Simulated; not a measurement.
# C₃H₁₀ClGaOSi: one molecule under many settings, part 2 of 2

Gaussian basis; the settings change from run to run.

## Step 8: B2PLYP/6-31G*

This run has charge -1, multiplicity 2, atoms shaken by 0.08 Å.

in.yaml

```yaml
crystal:
  periodic: [false, false, false]
  atoms:
    - {symbol: C, position_ang: [1.334423, -0.902853, 1.374063]}
    - {symbol: C, position_ang: [0.694549, -1.125404, -0.130633]}
    - {symbol: C, position_ang: [1.854700, -1.412014, -1.188739]}
    - {symbol: Ga, position_ang: [-0.378263, 0.331159, -0.648492]}
    - {symbol: Cl, position_ang: [-0.728191, 0.906376, -2.627934]}
    - {symbol: O, position_ang: [-1.585663, 0.997867, 0.492504]}
    - {symbol: Si, position_ang: [-2.911506, 2.280196, 0.425144]}
    - {symbol: H, position_ang: [0.456619, -0.659487, 1.981567]}
    - {symbol: H, position_ang: [1.911950, -1.688327, 1.631621]}
    - {symbol: H, position_ang: [1.883464, 0.064488, 1.273067]}
    - {symbol: H, position_ang: [0.215135, -2.052518, -0.063375]}
    - {symbol: H, position_ang: [2.515863, -2.199676, -0.877191]}
    - {symbol: H, position_ang: [2.370021, -0.482975, -1.228381]}
    - {symbol: H, position_ang: [1.651937, -1.498084, -1.969299]}
    - {symbol: H, position_ang: [-3.262391, 2.382637, 1.910850]}
    - {symbol: H, position_ang: [-4.045213, 1.780533, -0.452148]}
    - {symbol: H, position_ang: [-2.062444, 3.465905, -0.092332]}
basis:
  gaussian: {orbitals: "6-31G*"}
total_charge: -1
magnetization: {spin_polarized: true, initial_magnetization: 1}
hamiltonian: {xc: {name: B2PLYP}}
```

On the command line:

```sh
dft run in.yaml --threads 2 --pin off --events-out ev --progress --plain --max-ram 22528MiB --backend cpu
```

Output:

```text
Functional definition: B2PLYP
  name "B2PLYP"
  cite "Grimme, J. Chem. Phys. 124, 034108 (2006) doi:10.1063/1.2148954"
  cite "Becke, Phys. Rev. A 38, 3098 (1988) doi:10.1103/PhysRevA.38.3098"
  cite "Lee, Yang & Parr, Phys. Rev. B 37, 785 (1988) doi:10.1103/PhysRevB.37.785"
  parameter a = 0.53
  parameter c = 0.27
  exchange = (1 - a)*b88_x + a*exact_x
  correlation = (1 - c)*lyp_c + c*(mp2_os + mp2_ss)
1518 factors; integrals over basis functions are off by at most 8.3e-4 eV
mean field evaluation 1: about -78051.0899 eV, gradient 3.5e1 eV
mean field evaluation 2: about -78051.1506 eV, gradient 3.5e1 eV
mean field evaluation 4: about -78056.2007 eV, gradient 8.1e0 eV
mean field evaluation 8: about -78056.5905 eV, gradient 1.0e0 eV
mean field evaluation 16: about -78056.6602 eV, gradient 4.0e-2 eV
mean field evaluation 32: about -78056.5608 eV, gradient 1.4e0 eV
mean field -78056.66026875 eV, -2868.5293561720 hartree, gradient 4.7e-6 eV, S^2 0.752227; 2 other end points of the search recorded, 0 dependent functions left out
23 core orbitals not correlated: weight in the atoms' cores, before any rotation towards them, 1.000 or more for the frozen orbitals, at most 0.000 for the correlated occupied ones
reference -78056.66049019 eV, -2868.5293643097 hartree; 27, 26 occupied and 103, 104 virtual orbitals, 1518 factors
second order -35.09039545 eV of doubles, -0.00000000 eV of singles
Total energy: -78066.13489696 eV, -2868.8775423365 hartree
```

It took 18 s on 2 threads of AMD EPYC 7R13, shared host.

⟨S²⟩ 0.752.

## Step 9: B2GP-PLYP/STO-3G

in.yaml

```yaml
crystal:
  periodic: [false, false, false]
  atoms:
    - {symbol: C, position_ang: [1.297987, -0.871262, 1.315500]}
    - {symbol: C, position_ang: [0.774693, -1.151930, -0.089408]}
    - {symbol: C, position_ang: [1.893060, -1.326541, -1.108293]}
    - {symbol: Ga, position_ang: [-0.516999, 0.222040, -0.642473]}
    - {symbol: Cl, position_ang: [-0.783011, 0.895186, -2.669808]}
    - {symbol: O, position_ang: [-1.597781, 1.034451, 0.511095]}
    - {symbol: Si, position_ang: [-2.762850, 2.181264, 0.454016]}
    - {symbol: H, position_ang: [0.491651, -0.753324, 2.042293]}
    - {symbol: H, position_ang: [1.937160, -1.694329, 1.653031]}
    - {symbol: H, position_ang: [1.904004, 0.038701, 1.344116]}
    - {symbol: H, position_ang: [0.179337, -2.073501, -0.060411]}
    - {symbol: H, position_ang: [2.548744, -2.153166, -0.814195]}
    - {symbol: H, position_ang: [2.515160, -0.430114, -1.179923]}
    - {symbol: H, position_ang: [1.512634, -1.540843, -2.109116]}
    - {symbol: H, position_ang: [-3.257915, 2.410430, 1.836872]}
    - {symbol: H, position_ang: [-3.903939, 1.749232, -0.398986]}
    - {symbol: H, position_ang: [-2.231936, 3.463705, -0.084320]}
basis:
  gaussian: {orbitals: STO-3G}
hamiltonian: {xc: {name: B2GP-PLYP}}
output: {forces: true}
```

Same command.

Output:

```text
Functional definition: B2GP-PLYP
  name "B2GP-PLYP"
  cite "Karton, Tarnopolsky, Lamère, Schatz & Martin, J. Phys. Chem. A 112, 12868 (2008) doi:10.1021/jp801805p"
  cite "Becke, Phys. Rev. A 38, 3098 (1988) doi:10.1103/PhysRevA.38.3098"
  cite "Lee, Yang & Parr, Phys. Rev. B 37, 785 (1988) doi:10.1103/PhysRevB.37.785"
  parameter a = 0.65
  parameter c = 0.36
  exchange = (1 - a)*b88_x + a*exact_x
  correlation = (1 - c)*lyp_c + c*(mp2_os + mp2_ss)
801 factors; integrals over basis functions are off by at most 6.3e-5 eV
mean field evaluation 1: about -77054.6813 eV, gradient 1.8e2 eV
mean field evaluation 2: about -77054.8694 eV, gradient 1.8e2 eV
mean field evaluation 4: about -77142.3174 eV, gradient 5.5e1 eV
mean field evaluation 8: about -77154.9995 eV, gradient 4.9e-1 eV
mean field evaluation 16: about -77155.0069 eV, gradient 1.9e-3 eV
mean field evaluation 32: about -77130.1695 eV, gradient 9.5e1 eV
mean field evaluation 64: about -77138.4103 eV, gradient 3.7e1 eV
mean field -77155.00688611 eV, -2835.3942055227 hartree, gradient 4.1e-6 eV, S^2 0.000000; 2 other end points of the search recorded, 0 dependent functions left out
23 core orbitals not correlated: weight in the atoms' cores, before any rotation towards them, 1.000 or more for the frozen orbitals, at most 0.000 for the correlated occupied ones
reference -77155.00701047 eV, -2835.3942100926 hartree; 26, 26 occupied and 17, 17 virtual orbitals, 801 factors
second order -10.57749578 eV of doubles, -0.00000000 eV of singles
the calculation of the forces begins
Total energy: -77158.81490895 eV, -2835.5341477806 hartree
Atom 0 at     1.297987    -0.871262     1.315500 Å, force     0.655708    -0.017116     0.847677 eV/Å
Atom 1 at     0.774693    -1.151930    -0.089408 Å, force    -3.184250     2.055780    -1.153614 eV/Å
Atom 2 at     1.893060    -1.326541    -1.108293 Å, force     0.993059    -0.273463    -0.435099 eV/Å
Atom 3 at    -0.516999     0.222040    -0.642473 Å, force    -2.128058     1.368238     3.362096 eV/Å
Atom 4 at    -0.783011     0.895186    -2.669808 Å, force    -0.000268    -0.199655     0.990171 eV/Å
Atom 5 at    -1.597781     1.034451     0.511095 Å, force     4.650433    -3.807448    -3.411300 eV/Å
Atom 6 at    -2.762850     2.181264     0.454016 Å, force    -2.151649     2.184401    -0.415744 eV/Å
Atom 7 at     0.491651    -0.753324     2.042293 Å, force    -0.241053    -0.010086     0.143583 eV/Å
Atom 8 at     1.937160    -1.694329     1.653031 Å, force     0.137780    -0.162523     0.130403 eV/Å
Atom 9 at     1.904004     0.038701     1.344116 Å, force     0.110988     0.190297    -0.017550 eV/Å
Atom 10 at     0.179337    -2.073501    -0.060411 Å, force     0.096387    -0.329491     0.077854 eV/Å
Atom 11 at     2.548744    -2.153166    -0.814195 Å, force     0.175233    -0.183877     0.014532 eV/Å
Atom 12 at     2.515160    -0.430114    -1.179923 Å, force     0.106872     0.193993     0.006780 eV/Å
Atom 13 at     1.512634    -1.540843    -2.109116 Å, force    -0.164916    -0.071362    -0.207446 eV/Å
Atom 14 at    -3.257915     2.410430     1.836872 Å, force     0.463476    -0.258611    -1.066076 eV/Å
Atom 15 at    -3.903939     1.749232    -0.398986 Å, force     0.879876     0.313033     0.687181 eV/Å
Atom 16 at    -2.231936     3.463705    -0.084320 Å, force    -0.399618    -0.992110     0.446551 eV/Å
Dipole moment:    -0.078834    -0.053850     0.527610 e Å
```

Run time: 17 s. Hardware: 2 threads of AMD EPYC 7R13, shared host.

Largest force 6.911 eV/Å, dipole 2.58 D.

## Step 10: wB97X-V/x2c-TZVPPall

Set apart from the defaults: atoms shaken by 0.15 Å, finite nuclei, high accuracy.

in.yaml

```yaml
crystal:
  periodic: [false, false, false]
  atoms:
    - {symbol: C, position_ang: [1.245541, -0.577626, 1.170541]}
    - {symbol: C, position_ang: [0.577536, -1.050042, -0.021083]}
    - {symbol: C, position_ang: [2.044457, -1.237424, -1.320112]}
    - {symbol: Ga, position_ang: [-0.531753, 0.198692, -0.533187]}
    - {symbol: Cl, position_ang: [-0.883694, 0.920165, -2.561892]}
    - {symbol: O, position_ang: [-1.420783, 1.045156, 0.281424]}
    - {symbol: Si, position_ang: [-2.665791, 1.837409, 0.285508]}
    - {symbol: H, position_ang: [0.479550, -0.747495, 2.114734]}
    - {symbol: H, position_ang: [2.019841, -1.864142, 1.885158]}
    - {symbol: H, position_ang: [1.790627, -0.170295, 1.403161]}
    - {symbol: H, position_ang: [0.118094, -2.088162, -0.112755]}
    - {symbol: H, position_ang: [2.692573, -2.114858, -0.952655]}
    - {symbol: H, position_ang: [2.457827, -0.605033, -1.045245]}
    - {symbol: H, position_ang: [1.377962, -1.397340, -2.008529]}
    - {symbol: H, position_ang: [-3.346219, 2.370900, 1.899976]}
    - {symbol: H, position_ang: [-3.735250, 1.721331, -0.468678]}
    - {symbol: H, position_ang: [-2.455947, 3.525075, -0.223605]}
basis:
  gaussian: {orbitals: x2c-TZVPPall, nuclear_model: gaussian}
hamiltonian: {xc: {name: wB97X-V}}
accuracy: high
output: {forces: true}
```

On the command line:

```sh
dft run in.yaml --threads 2 --pin off --events-out ev --progress --plain --max-ram 22528MiB --backend cuda --devices 0, --max-vram 18GiB
```

Output:

```text
Functional definition: wB97X-V
  name "wB97X-V"
  cite "Mardirossian & Head-Gordon, Phys. Chem. Chem. Phys. 16, 9904 (2014) doi:10.1039/C3CP54374A"
  cite "Becke, J. Chem. Phys. 107, 8554 (1997) doi:10.1063/1.475007"
  cite "Vydrov & Van Voorhis, J. Chem. Phys. 133, 244103 (2010) doi:10.1063/1.3521275"
  parameter omega = 0.3/bohr
  parameter cx = 0.167
  parameter cx1 = 0.603
  parameter cx2 = 1.194
  parameter css0 = 0.556
  parameter css1 = -0.257
  parameter cos0 = 1.219
  parameter cos1 = -1.850
  parameter b = 6.0
  parameter c = 0.01
  exchange = spin_sum(e_x_unif_sr(omega)*poly(b97_u_x, 1 - cx, cx1, cx2)) + cx*exact_x_sr(omega) + exact_x_lr(omega)
  correlation = spin_sum(e_c_pw_same_spin*poly(b97_u_same, css0, css1))
      + integral(e_c_pw_opposite_spin*poly(b97_u_opposite, cos0, cos1)) + vv10(b, c)
6917 factors; integrals over basis functions are off by at most 1.6e-7 eV
777 factors; integrals over basis functions are off by at most 2.2e-9 eV
mean field evaluation 1: about -78642.5139 eV, gradient 7.8e1 eV
mean field evaluation 2: about -78644.1627 eV, gradient 7.7e1 eV
mean field evaluation 4: about -78653.6189 eV, gradient 3.2e0 eV
mean field evaluation 8: about -78653.7973 eV, gradient 3.2e-1 eV
mean field evaluation 16: about -78653.7977 eV, gradient 9.9e-4 eV
mean field -78653.79771593 eV, -2890.4737526014 hartree, gradient 3.1e-8 eV, S^2 0.000000; 0 other end points of the search recorded, 0 dependent functions left out
the calculation of the forces begins
reference -78653.79771567 eV, -2890.4737525918 hartree; 49, 49 occupied and 347, 347 virtual orbitals, 6917 factors
Total energy: -78653.79771567 eV, -2890.4737525918 hartree
Relativity: scalar
Atom 0 at     1.245541    -0.577626     1.170541 Å, force   -32.177202   -30.585686    -5.011309 eV/Å
Atom 1 at     0.577536    -1.050042    -0.021083 Å, force     5.683146    -4.045653    -2.996788 eV/Å
Atom 2 at     2.044457    -1.237424    -1.320112 Å, force   -10.573929   -19.311493     0.781612 eV/Å
Atom 3 at    -0.531753     0.198692    -0.533187 Å, force     7.604639    -6.512015   -11.268049 eV/Å
Atom 4 at    -0.883694     0.920165    -2.561892 Å, force     0.176236    -0.275330    -0.186572 eV/Å
Atom 5 at    -1.420783     1.045156     0.281424 Å, force    -4.926860     5.375909     9.499941 eV/Å
Atom 6 at    -2.665791     1.837409     0.285508 Å, force    -4.305833    10.728311     4.701417 eV/Å
Atom 7 at     0.479550    -0.747495     2.114734 Å, force     1.622162     1.231373    -2.076178 eV/Å
Atom 8 at     2.019841    -1.864142     1.885158 Å, force    -1.547898     2.772246    -1.917966 eV/Å
Atom 9 at     1.790627    -0.170295     1.403161 Å, force    31.579057    25.207506    11.494162 eV/Å
Atom 10 at     0.118094    -2.088162    -0.112755 Å, force     0.716130     1.336856     1.007138 eV/Å
Atom 11 at     2.692573    -2.114858    -0.952655 Å, force    -1.570478     0.670998    -0.783582 eV/Å
Atom 12 at     2.457827    -0.605033    -1.045245 Å, force    11.789591    19.620698     6.082317 eV/Å
Atom 13 at     1.377962    -1.397340    -2.008529 Å, force    -2.291751    -0.322289    -5.026488 eV/Å
Atom 14 at    -3.346219     2.370900     1.899976 Å, force     1.288385    -1.523676    -2.403015 eV/Å
Atom 15 at    -3.735250     1.721331    -0.468678 Å, force    -3.329054    -1.803411    -2.598789 eV/Å
Atom 16 at    -2.455947     3.525075    -0.223605 Å, force     0.263659    -2.564346     0.702150 eV/Å
Dipole moment:     0.410069    -0.777096     0.226535 e Å
```

Run time: 37 s. Hardware: 1 × H100 (card shared with other runs) with 2 threads of AMD EPYC 7R13, shared host; peak host memory 1.8 GiB.

Largest force 44.676 eV/Å, dipole 4.36 D.

## Step 11: The runs in one table

| level | charge | multiplicity | geometry | functions | energy (eV) | time |
| --- | --- | --- | --- | --- | --- | --- |
| r2SCANh/cc-pVTZ-DK | 0 | 1 | shaken | 371 | -78674.703 | 6 s |
| PBEsol/def2-SVP | 1 | 2 | shaken | 174 | -77958.818 | 5.5 s |
| PBE0/x2c-TZVPPall | 0 | 1 | relaxed | 396 | -78660.723 | 6 s |
| revPBE/def2-TZVPD | 0 | 1 | relaxed | 384 | -78097.468 | 6 s |
| r2SCAN/6-31G* | 0 | 3 | scaled | 153 | -78073.140 | 90 s |
| RPA/pcseg-2 | 1 | 2 | relaxed | 371 | -78033.207 | 80 s |
| B2PLYP/6-31G* | -1 | 2 | shaken | 153 | -78066.135 | 18 s |
| B2GP-PLYP/STO-3G | 0 | 1 | relaxed | 66 | -77158.815 | 17 s |
| wB97X-V/x2c-TZVPPall | 0 | 1 | shaken | 396 | -78653.798 | 37 s |

## Step 12: What came out

The summary covers parts 1 to 2.

| quantity | value |
| --- | --- |
| runs | 9 |
| quickest | PBEsol/def2-SVP, 5.5 s |
| slowest | r2SCAN/6-31G*, 90 s |
| spread of total energies, same state and geometry | 1501.9 eV |
| dipole, same state and geometry | 2.58 to 2.97 D |

Run time spans a factor of 16, from PBEsol/def2-SVP to r2SCAN/6-31G*. The jobs differ in tasks and options as well as level. The totals spread over 1502 eV; they can't be compared across methods or bases. Some of these runs are scalar-relativistic and others not, which shifts the totals of all-electron atoms past neon by eV; core potentials, where a basis has them, take the core out of the total altogether. At the PBE0-D4/def2-TZVP geometry and in the same state, runs without warnings or point charges leave forces up to 6.91 eV/Å (B2GP-PLYP/STO-3G), against 44.7 eV/Å where the atoms were moved.
